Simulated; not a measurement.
# C₂H₁₀InN: one molecule under many settings

How do the results and run time of C₂H₁₀InN respond when the settings are drawn wide?

Computed with an electronic-structure code, Gaussian basis. Level: the settings change from run to run.

2 further runs of the same task are left out: 2 for a known fault of the program. Runs told in other sessions of the task aren't counted.

### 1 The geometry

The geometry comes from an earlier relaxation with PBE0-D4 in a triple-zeta def2 set; it is a stationary point, not always the lowest conformer. In takes a core potential in def2 sets; no spin-orbit term is included.

SMILES `C[NH+](C)[InH3-]`, 14 atoms, charge 0, spin multiplicity 1.

Atoms are counted from 1 here; the program's logs count them from 0.

Bond lengths: C1–N2 1.461 Å, C1–H5 1.090 Å, C1–H6 1.096 Å, C1–H7 1.091 Å, N2–C3 1.461 Å, N2–In4 2.374 Å, N2–H8 1.014 Å, C3–H9 1.091 Å, C3–H10 1.090 Å, C3–H11 1.096 Å, In4–H12 1.738 Å, In4–H13 1.739 Å, In4–H14 1.738 Å. Angles: N2–C1–H5 109.6°, N2–C1–H6 112.0°, N2–C1–H7 108.9°, H5–C1–H6 109.4°, H5–C1–H7 108.2°, H6–C1–H7 108.7°, C1–N2–C3 112.4°, C1–N2–In4 110.8°, C1–N2–H8 109.0°, C3–N2–In4 110.9°, C3–N2–H8 109.0°, In4–N2–H8 104.5°, N2–C3–H9 108.9°, N2–C3–H10 109.6°, N2–C3–H11 112.0°, H9–C3–H10 108.2°, H9–C3–H11 108.7°, H10–C3–H11 109.4° and more.

### 2 revPBE0/def2-mTZVP

Options: a point charge of 0.50 e beside it, high accuracy, the search for lower states set to full.

Input file in.yaml:

```yaml
crystal:
  periodic: [false, false, false]
  atoms:
    - {symbol: C, position_ang: [-0.114285, 1.213141, -0.899652]}
    - {symbol: N, position_ang: [-0.456120, 0.195094, 0.090419]}
    - {symbol: C, position_ang: [0.038209, 0.528384, 1.423841]}
    - {symbol: In, position_ang: [0.323650, -1.940990, -0.591316]}
    - {symbol: H, position_ang: [-0.541027, 0.941683, -1.865320]}
    - {symbol: H, position_ang: [-0.475155, 2.206794, -0.608997]}
    - {symbol: H, position_ang: [0.971286, 1.252596, -1.005318]}
    - {symbol: H, position_ang: [-1.465178, 0.097552, 0.127846]}
    - {symbol: H, position_ang: [1.129333, 0.543023, 1.402616]}
    - {symbol: H, position_ang: [-0.278607, -0.236620, 2.132830]}
    - {symbol: H, position_ang: [-0.319442, 1.508126, 1.761858]}
    - {symbol: H, position_ang: [-0.309021, -2.833602, 0.759219]}
    - {symbol: H, position_ang: [2.007552, -1.508291, -0.591394]}
    - {symbol: H, position_ang: [-0.524197, -1.996093, -2.107630]}
basis:
  gaussian: {orbitals: def2-mTZVP, point_charges: [{charge: 0.50, position_ang: [6.160, -0.605, -0.135]}]}
hamiltonian: {xc: {name: revPBE0}}
accuracy: high
scf: {lower_state_search: full}
output: {forces: true}
```

Run with:

```
> dft run in.yaml --threads 4 --pin off --events-out ev --progress --plain --max-ram 10444MiB
```

The log of the run, shortened:

```text
Functional definition: revPBE0
  name "revPBE0"
  cite "Zhang & Yang, Phys. Rev. Lett. 80, 890 (1998) doi:10.1103/PhysRevLett.80.890"
  cite "Adamo & Barone, J. Chem. Phys. 110, 6158 (1999) doi:10.1063/1.478522"
  cite "Perdew, Burke & Ernzerhof, Phys. Rev. Lett. 77, 3865 (1996) doi:10.1103/PhysRevLett.77.3865"
[...]
2789 factors; integrals over basis functions are off by at most 3.6e-9 eV
[...]
mean field -8900.79945984 eV, -327.0983469707 hartree, gradient 3.1e-8 eV, S^2 0.000000; 0 other end points of the search recorded, 0 dependent functions left out
[...]
reference -8900.79946548 eV, -327.0983471777 hartree; 25, 25 occupied and 98, 98 virtual orbitals, 2789 factors
Total energy: -8900.79946548 eV, -327.0983471777 hartree
Atom 0 at    -0.114285     1.213141    -0.899652 Å, force    -0.008466     0.173902    -0.132707 eV/Å
Atom 1 at    -0.456120     0.195094     0.090419 Å, force     0.020545    -0.192094    -0.052912 eV/Å
Atom 2 at     0.038209     0.528384     1.423841 Å, force     0.004541     0.072581     0.200308 eV/Å
Atom 3 at     0.323650    -1.940990    -0.591316 Å, force    -0.223932    -0.138138    -0.035426 eV/Å
Atom 4 at    -0.541027     0.941683    -1.865320 Å, force     0.001925     0.030391    -0.011577 eV/Å
Atom 5 at    -0.475155     2.206794    -0.608997 Å, force     0.004038     0.017523    -0.032283 eV/Å
Atom 6 at     0.971286     1.252596    -1.005318 Å, force    -0.003384     0.029944    -0.023602 eV/Å
Atom 7 at    -1.465178     0.097552     0.127846 Å, force    -0.097881     0.033920     0.017555 eV/Å
Atom 8 at     1.129333     0.543023     1.402616 Å, force     0.002089     0.014683     0.032089 eV/Å
Atom 9 at    -0.278607    -0.236620     2.132830 Å, force     0.002779     0.018802     0.026929 eV/Å
Atom 10 at    -0.319442     1.508126     1.761858 Å, force     0.010336    -0.002010     0.036694 eV/Å
Atom 11 at    -0.309021    -2.833602     0.759219 Å, force     0.022189    -0.067119     0.080995 eV/Å
Atom 12 at     2.007552    -1.508291    -0.591394 Å, force     0.302356     0.053000     0.004322 eV/Å
Atom 13 at    -0.524197    -1.996093    -2.107630 Å, force     0.010194    -0.013941    -0.097851 eV/Å
Dipole moment:    -0.456772     0.857298     0.274568 e Å
```

Wall time 7 s (4 threads of Arm Neoverse V1, shared host); peak memory 0.57 GiB.

Largest force 0.307 eV/Å, dipole 4.85 D.

### 3 wB97X/STO-3G

in.yaml, as its differences from that of step 2:

```diff
@@ -18,6 +18,4 @@
 basis:
-  gaussian: {orbitals: def2-mTZVP, point_charges: [{charge: 0.50, position_ang: [6.160, -0.605, -0.135]}]}
-hamiltonian: {xc: {name: revPBE0}}
-accuracy: high
-scf: {lower_state_search: full}
+  gaussian: {orbitals: STO-3G}
+hamiltonian: {xc: {name: wB97X}}
 output: {forces: true}
```

The command is unchanged.

The log of the run, shortened:

```text
Functional definition: wB97X
  name "wB97X"
  cite "Chai & Head-Gordon, J. Chem. Phys. 128, 084106 (2008) doi:10.1063/1.2834918"
  cite "Becke, J. Chem. Phys. 107, 8554 (1997) doi:10.1063/1.475007"
[...]
  # The coefficients of nought are those of the uniform gas.
[...]
      + exact_x_lr(omega)
[...]
      + integral(e_c_pw_opposite_spin*poly(b97_u_opposite, 1, cos1, cos2, cos3, cos4))
722 factors; integrals over basis functions are off by at most 8.9e-5 eV
211 factors; integrals over basis functions are off by at most 1.2e-6 eV
[...]
mean field -158378.59883975 eV, -5820.3061544910 hartree, gradient 1.9e-5 eV, S^2 0.000000; 0 other end points of the search recorded, 0 dependent functions left out
[...]
reference -158378.59881645 eV, -5820.3061536344 hartree; 39, 39 occupied and 13, 13 virtual orbitals, 722 factors
Total energy: -158378.59881645 eV, -5820.3061536344 hartree
[...]
Atom 4 at    -0.541027     0.941683    -1.865320 Å, force    -0.214629    -0.131009    -0.355680 eV/Å
Atom 5 at    -0.475155     2.206794    -0.608997 Å, force    -0.126653     0.311085     0.078871 eV/Å
Atom 6 at     0.971286     1.252596    -1.005318 Å, force     0.392332     0.018867    -0.011400 eV/Å
Atom 7 at    -1.465178     0.097552     0.127846 Å, force    -1.827889    -0.004021     0.118946 eV/Å
Atom 8 at     1.129333     0.543023     1.402616 Å, force     0.390921     0.023490    -0.027794 eV/Å
Atom 9 at    -0.278607    -0.236620     2.132830 Å, force    -0.174818    -0.310201     0.251951 eV/Å
Atom 10 at    -0.319442     1.508126     1.761858 Å, force    -0.124432     0.299336     0.117697 eV/Å
Atom 11 at    -0.309021    -2.833602     0.759219 Å, force     0.749979     1.142915    -1.636956 eV/Å
Atom 12 at     2.007552    -1.508291    -0.591394 Å, force    -2.051588    -0.510495     0.005281 eV/Å
Atom 13 at    -0.524197    -1.996093    -2.107630 Å, force     1.013609     0.117945     1.872665 eV/Å
Dipole moment:    -0.354056     0.968606     0.309241 e Å
```

Wall time 2.5 s (4 threads of Arm Neoverse V1, shared host).

Largest force 2.941 eV/Å, dipole 5.17 D.

### 4 wB97M-V/def2-TZVPP

Options: the search for lower states set to full.

in.yaml, as its differences from that of step 3:

```diff
@@ -18,4 +18,4 @@
 basis:
-  gaussian: {orbitals: STO-3G}
-hamiltonian: {xc: {name: wB97X}}
-output: {forces: true}
+  gaussian: {orbitals: def2-TZVPP}
+hamiltonian: {xc: {name: wB97M-V}}
+scf: {lower_state_search: full}
```

Same command.

The log of the run, shortened:

```text
Functional definition: wB97M-V
  name "wB97M-V"
  cite "Mardirossian & Head-Gordon, J. Chem. Phys. 144, 214110 (2016) doi:10.1063/1.4952647"
  cite "Becke, J. Chem. Phys. 107, 8554 (1997) doi:10.1063/1.475007"
  cite "Vydrov & Van Voorhis, J. Chem. Phys. 133, 244103 (2010) doi:10.1063/1.3521275"
  # Of w^i u^j: cxij and so on, Table III.
[...]
  gx(w, u) = 1 - cx + cx01*u + cx10*w
  gss(w, u) = css00 + css04*u^4 + css10*w + css20*w^2 + css43*w^4*u^3
  gos(w, u) = cos00 + cos10*w + (cos20 + cos21*u)*w^2 + (cos60 + cos61*u)*w^6
[...]
      + integral(e_c_pw_mod_opposite_spin*gos(b97_w_opposite, b97_u_opposite)) + vv10(b, c)
1529 factors; their error is unknown
405 factors; integrals over basis functions are off by at most 7.7e-6 eV
[...]
mean field -8898.07613025 eV, -326.9982664540 hartree, gradient 1.5e-5 eV, S^2 0.000000; 0 other end points of the search recorded, 0 dependent functions left out
reference -8898.07620797 eV, -326.9982693101 hartree; 25, 25 occupied and 258, 258 virtual orbitals, 1529 factors
Total energy: -8898.07620797 eV, -326.9982693101 hartree
```

Wall time 12 s (4 threads of Arm Neoverse V1, shared host); peak memory 0.8 GiB.

### 5 wB97M-V/def2-SVPD

Options: atoms shaken by 0.15 Å, high accuracy.

Input file in.yaml:

```yaml
crystal:
  periodic: [false, false, false]
  atoms:
    - {symbol: C, position_ang: [-0.484414, 1.402179, -0.859937]}
    - {symbol: N, position_ang: [-0.396783, 0.330880, 0.110362]}
    - {symbol: C, position_ang: [0.084500, 0.522058, 1.451347]}
    - {symbol: In, position_ang: [0.292314, -2.000797, -0.584396]}
    - {symbol: H, position_ang: [-0.623779, 0.675705, -1.851713]}
    - {symbol: H, position_ang: [-0.422109, 2.288716, -0.418736]}
    - {symbol: H, position_ang: [1.047811, 1.183991, -1.199981]}
    - {symbol: H, position_ang: [-1.330274, -0.134603, 0.118327]}
    - {symbol: H, position_ang: [0.982484, 0.583578, 1.565254]}
    - {symbol: H, position_ang: [-0.190823, -0.263754, 2.339459]}
    - {symbol: H, position_ang: [-0.313145, 1.518086, 1.838931]}
    - {symbol: H, position_ang: [-0.133231, -2.764186, 0.895088]}
    - {symbol: H, position_ang: [1.846753, -1.764870, -0.384603]}
    - {symbol: H, position_ang: [-0.521866, -1.887263, -2.142475]}
basis:
  gaussian: {orbitals: def2-SVPD}
hamiltonian: {xc: {name: wB97M-V}}
accuracy: high
```

Same command.

The log of the run, shortened:

```text
Functional definition: wB97M-V
  name "wB97M-V"
  cite "Mardirossian & Head-Gordon, J. Chem. Phys. 144, 214110 (2016) doi:10.1063/1.4952647"
  cite "Becke, J. Chem. Phys. 107, 8554 (1997) doi:10.1063/1.475007"
  cite "Vydrov & Van Voorhis, J. Chem. Phys. 133, 244103 (2010) doi:10.1063/1.3521275"
  # Of w^i u^j: cxij and so on, Table III.
[...]
  gx(w, u) = 1 - cx + cx01*u + cx10*w
  gss(w, u) = css00 + css04*u^4 + css10*w + css20*w^2 + css43*w^4*u^3
  gos(w, u) = cos00 + cos10*w + (cos20 + cos21*u)*w^2 + (cos60 + cos61*u)*w^6
[...]
      + integral(e_c_pw_mod_opposite_spin*gos(b97_w_opposite, b97_u_opposite)) + vv10(b, c)
3822 factors; integrals over basis functions are off by at most 3.5e-9 eV
725 factors; integrals over basis functions are off by at most 2.4e-9 eV
[...]
mean field -8888.27788698 eV, -326.6381876554 hartree, gradient 7.2e-8 eV, S^2 0.000000; 0 other end points of the search recorded, 0 dependent functions left out
reference -8888.27789445 eV, -326.6381879299 hartree; 25, 25 occupied and 147, 147 virtual orbitals, 3822 factors
Total energy: -8888.27789445 eV, -326.6381879299 hartree
```

Run time: 54 s. Hardware: 4 threads of Arm Neoverse V1, shared host; peak memory 1.6 GiB.

### 6 revPBE0/def2-TZVPP

Input file in.yaml:

```yaml
crystal:
  periodic: [false, false, false]
  atoms:
    - {symbol: C, position_ang: [-0.114285, 1.213141, -0.899652]}
    - {symbol: N, position_ang: [-0.456120, 0.195094, 0.090419]}
    - {symbol: C, position_ang: [0.038209, 0.528384, 1.423841]}
    - {symbol: In, position_ang: [0.323650, -1.940990, -0.591316]}
    - {symbol: H, position_ang: [-0.541027, 0.941683, -1.865320]}
    - {symbol: H, position_ang: [-0.475155, 2.206794, -0.608997]}
    - {symbol: H, position_ang: [0.971286, 1.252596, -1.005318]}
    - {symbol: H, position_ang: [-1.465178, 0.097552, 0.127846]}
    - {symbol: H, position_ang: [1.129333, 0.543023, 1.402616]}
    - {symbol: H, position_ang: [-0.278607, -0.236620, 2.132830]}
    - {symbol: H, position_ang: [-0.319442, 1.508126, 1.761858]}
    - {symbol: H, position_ang: [-0.309021, -2.833602, 0.759219]}
    - {symbol: H, position_ang: [2.007552, -1.508291, -0.591394]}
    - {symbol: H, position_ang: [-0.524197, -1.996093, -2.107630]}
basis:
  gaussian: {orbitals: def2-TZVPP}
hamiltonian: {xc: {name: revPBE0}}
output: {forces: true}
```

Same command.

The log of the run, shortened:

```text
Functional definition: revPBE0
  name "revPBE0"
  cite "Zhang & Yang, Phys. Rev. Lett. 80, 890 (1998) doi:10.1103/PhysRevLett.80.890"
  cite "Adamo & Barone, J. Chem. Phys. 110, 6158 (1999) doi:10.1063/1.478522"
  cite "Perdew, Burke & Ernzerhof, Phys. Rev. Lett. 77, 3865 (1996) doi:10.1103/PhysRevLett.77.3865"
[...]
1586 factors; their error is unknown
[...]
mean field -8901.30414297 eV, -327.1168937335 hartree, gradient 2.8e-5 eV, S^2 0.000000; 0 other end points of the search recorded, 0 dependent functions left out
[...]
reference -8901.30420469 eV, -327.1168960018 hartree; 25, 25 occupied and 258, 258 virtual orbitals, 1586 factors
Total energy: -8901.30420469 eV, -327.1168960018 hartree
Atom 0 at    -0.114285     1.213141    -0.899652 Å, force     0.028812     0.132305    -0.126917 eV/Å
[...]
Atom 4 at    -0.541027     0.941683    -1.865320 Å, force     0.000467     0.016689     0.005022 eV/Å
Atom 5 at    -0.475155     2.206794    -0.608997 Å, force     0.002981     0.001637    -0.015924 eV/Å
Atom 6 at     0.971286     1.252596    -1.005318 Å, force    -0.016259     0.014703    -0.006902 eV/Å
Atom 7 at    -1.465178     0.097552     0.127846 Å, force     0.039346     0.015153     0.001956 eV/Å
Atom 8 at     1.129333     0.543023     1.402616 Å, force    -0.014550     0.008133     0.015532 eV/Å
Atom 9 at    -0.278607    -0.236620     2.132830 Å, force     0.000721     0.016797     0.004806 eV/Å
Atom 10 at    -0.319442     1.508126     1.761858 Å, force     0.005101    -0.007108     0.013725 eV/Å
Atom 11 at    -0.309021    -2.833602     0.759219 Å, force    -0.016112    -0.039803     0.032825 eV/Å
Atom 12 at     2.007552    -1.508291    -0.591394 Å, force     0.053021    -0.008129    -0.006004 eV/Å
Atom 13 at    -0.524197    -1.996093    -2.107630 Å, force    -0.021803    -0.016301    -0.046757 eV/Å
Dipole moment:    -0.302413     0.861537     0.274289 e Å
```

Run time: 5.5 s. Hardware: 4 threads of Arm Neoverse V1, shared host; peak memory 0.91 GiB.

Largest force 0.186 eV/Å, dipole 4.58 D.

### 7 HSE06/def2-SVP

This run has a grid of angular degree 47, D4 dispersion, the search for lower states set to light.

in.yaml, as its differences from that of step 6:

```diff
@@ -18,4 +18,5 @@
 basis:
-  gaussian: {orbitals: def2-TZVPP}
-hamiltonian: {xc: {name: revPBE0}}
+  gaussian: {orbitals: def2-SVP, final_grid: {core_spheres: 20, valence_spheres: 16, degree: 47}}
+hamiltonian: {xc: {name: HSE06}, dispersion: d4}
+scf: {lower_state_search: light}
 output: {forces: true}
```

The command is unchanged.

The log of the run, shortened:

```text
Functional definition: HSE06
  name "HSE06"
  cite "Heyd, Scuseria & Ernzerhof, J. Chem. Phys. 118, 8207 (2003) doi:10.1063/1.1564060"
  cite "Krukau, Vydrov, Izmaylov & Scuseria, J. Chem. Phys. 125, 224106 (2006) doi:10.1063/1.2404663"
  cite "Heyd & Scuseria, J. Chem. Phys. 120, 7274 (2004) doi:10.1063/1.1668634"
  cite "Ernzerhof & Perdew, J. Chem. Phys. 109, 3313 (1998) doi:10.1063/1.476928"
  cite "Perdew, Burke & Ernzerhof, Phys. Rev. Lett. 77, 3865 (1996) doi:10.1103/PhysRevLett.77.3865"
  parent pbe
[...]
  # The whole range is PBE's own exchange, as in plane waves. The composition of these papers is wPBEh.
[...]
1288 factors; integrals over basis functions are off by at most 1.6e-3 eV
106 factors; integrals over basis functions are off by at most 3.3e-7 eV
[...]
Atom 4 at    -0.541027     0.941683    -1.865320 Å, force    -0.104286    -0.058622    -0.277454 eV/Å
Atom 5 at    -0.475155     2.206794    -0.608997 Å, force    -0.089468     0.269035     0.059769 eV/Å
Atom 6 at     0.971286     1.252596    -1.005318 Å, force     0.292688     0.028133    -0.052955 eV/Å
Atom 7 at    -1.465178     0.097552     0.127846 Å, force    -0.256958    -0.050371     0.002128 eV/Å
Atom 8 at     1.129333     0.543023     1.402616 Å, force     0.297826     0.005481     0.023982 eV/Å
Atom 9 at    -0.278607    -0.236620     2.132830 Å, force    -0.071963    -0.202844     0.212110 eV/Å
Atom 10 at    -0.319442     1.508126     1.761858 Å, force    -0.086234     0.255307     0.106220 eV/Å
Atom 11 at    -0.309021    -2.833602     0.759219 Å, force    -0.031254    -0.048597     0.067903 eV/Å
Atom 12 at     2.007552    -1.508291    -0.591394 Å, force     0.085147     0.017696    -0.000921 eV/Å
Atom 13 at    -0.524197    -1.996093    -2.107630 Å, force    -0.041852    -0.005666    -0.078591 eV/Å
Dipole moment:    -0.314067     0.891940     0.283973 e Å
```

It took 3.4 s on 4 threads of Arm Neoverse V1, shared host; peak memory 0.28 GiB.

Largest force 0.353 eV/Å, dipole 4.74 D.

### 8 HSE06/STO-3G

Set apart from the defaults: D3(BJ) dispersion.

in.yaml, as its differences from that of step 7:

```diff
@@ -18,5 +18,4 @@
 basis:
-  gaussian: {orbitals: def2-SVP, final_grid: {core_spheres: 20, valence_spheres: 16, degree: 47}}
-hamiltonian: {xc: {name: HSE06}, dispersion: d4}
-scf: {lower_state_search: light}
+  gaussian: {orbitals: STO-3G}
+hamiltonian: {xc: {name: HSE06}, dispersion: d3bj}
 output: {forces: true}
```

Launched as before.

The log of the run, shortened:

```text
Functional definition: HSE06
  name "HSE06"
  cite "Heyd, Scuseria & Ernzerhof, J. Chem. Phys. 118, 8207 (2003) doi:10.1063/1.1564060"
  cite "Krukau, Vydrov, Izmaylov & Scuseria, J. Chem. Phys. 125, 224106 (2006) doi:10.1063/1.2404663"
  cite "Heyd & Scuseria, J. Chem. Phys. 120, 7274 (2004) doi:10.1063/1.1668634"
  cite "Ernzerhof & Perdew, J. Chem. Phys. 109, 3313 (1998) doi:10.1063/1.476928"
  cite "Perdew, Burke & Ernzerhof, Phys. Rev. Lett. 77, 3865 (1996) doi:10.1103/PhysRevLett.77.3865"
  parent pbe
[...]
  # The whole range is PBE's own exchange, as in plane waves. The composition of these papers is wPBEh.
[...]
722 factors; integrals over basis functions are off by at most 8.9e-5 eV
90 factors; integrals over basis functions are off by at most 2.1e-7 eV
[...]
Atom 4 at    -0.541027     0.941683    -1.865320 Å, force    -0.207200    -0.130696    -0.341107 eV/Å
Atom 5 at    -0.475155     2.206794    -0.608997 Å, force    -0.123579     0.317727     0.069228 eV/Å
Atom 6 at     0.971286     1.252596    -1.005318 Å, force     0.371886     0.017756    -0.012818 eV/Å
Atom 7 at    -1.465178     0.097552     0.127846 Å, force    -1.857053    -0.011285     0.118725 eV/Å
Atom 8 at     1.129333     0.543023     1.402616 Å, force     0.370769     0.021174    -0.024664 eV/Å
Atom 9 at    -0.278607    -0.236620     2.132830 Å, force    -0.169193    -0.301855     0.239045 eV/Å
Atom 10 at    -0.319442     1.508126     1.761858 Å, force    -0.119971     0.299826     0.128948 eV/Å
Atom 11 at    -0.309021    -2.833602     0.759219 Å, force     0.718779     1.104444    -1.572346 eV/Å
Atom 12 at     2.007552    -1.508291    -0.591394 Å, force    -1.974693    -0.489237     0.005687 eV/Å
Atom 13 at    -0.524197    -1.996093    -2.107630 Å, force     0.972303     0.118832     1.802539 eV/Å
Dipole moment:    -0.357558     0.976827     0.311884 e Å
```

Run time: 1.2 s. Hardware: 4 threads of Arm Neoverse V1, shared host.

Largest force 2.843 eV/Å, dipole 5.22 D.

### 9 The runs in one table

```tsv
level	charge	multiplicity	geometry	functions	energy (eV)	time
revPBE0/def2-mTZVP	0	1	relaxed, point charge	123	-8900.799	7 s
wB97X/STO-3G	0	1	relaxed	52	-158378.599	2.5 s
wB97M-V/def2-TZVPP	0	1	relaxed	283	-8898.076	12 s
wB97M-V/def2-SVPD	0	1	shaken	172	-8888.278	54 s
revPBE0/def2-TZVPP	0	1	relaxed	283	-8901.304	5.5 s
HSE06/def2-SVP	0	1	relaxed	118	-8892.850	3.4 s
HSE06/STO-3G	0	1	relaxed	52	-158363.411	1.2 s
```

### 10 Outcome

| quantity | value |
| --- | --- |
| runs | 7 |
| quickest | HSE06/STO-3G, 1.2 s |
| slowest | wB97M-V/def2-SVPD, 54 s |
| spread of total energies, same state and geometry | 149485.7 eV |
| dipole, same state and geometry | 4.58 to 5.22 D |

Run time spans a factor of 43, from HSE06/STO-3G to wB97M-V/def2-SVPD. The jobs differ in tasks and options as well as level. The totals spread over 149486 eV; they can't be compared across methods or bases. At the PBE0-D4/def2-TZVP geometry and in the same state, the sound runs without point charges leave forces up to 2.94 eV/Å (wB97X/STO-3G). At that geometry and state the dipole changes by 14 % between the lowest and highest value.
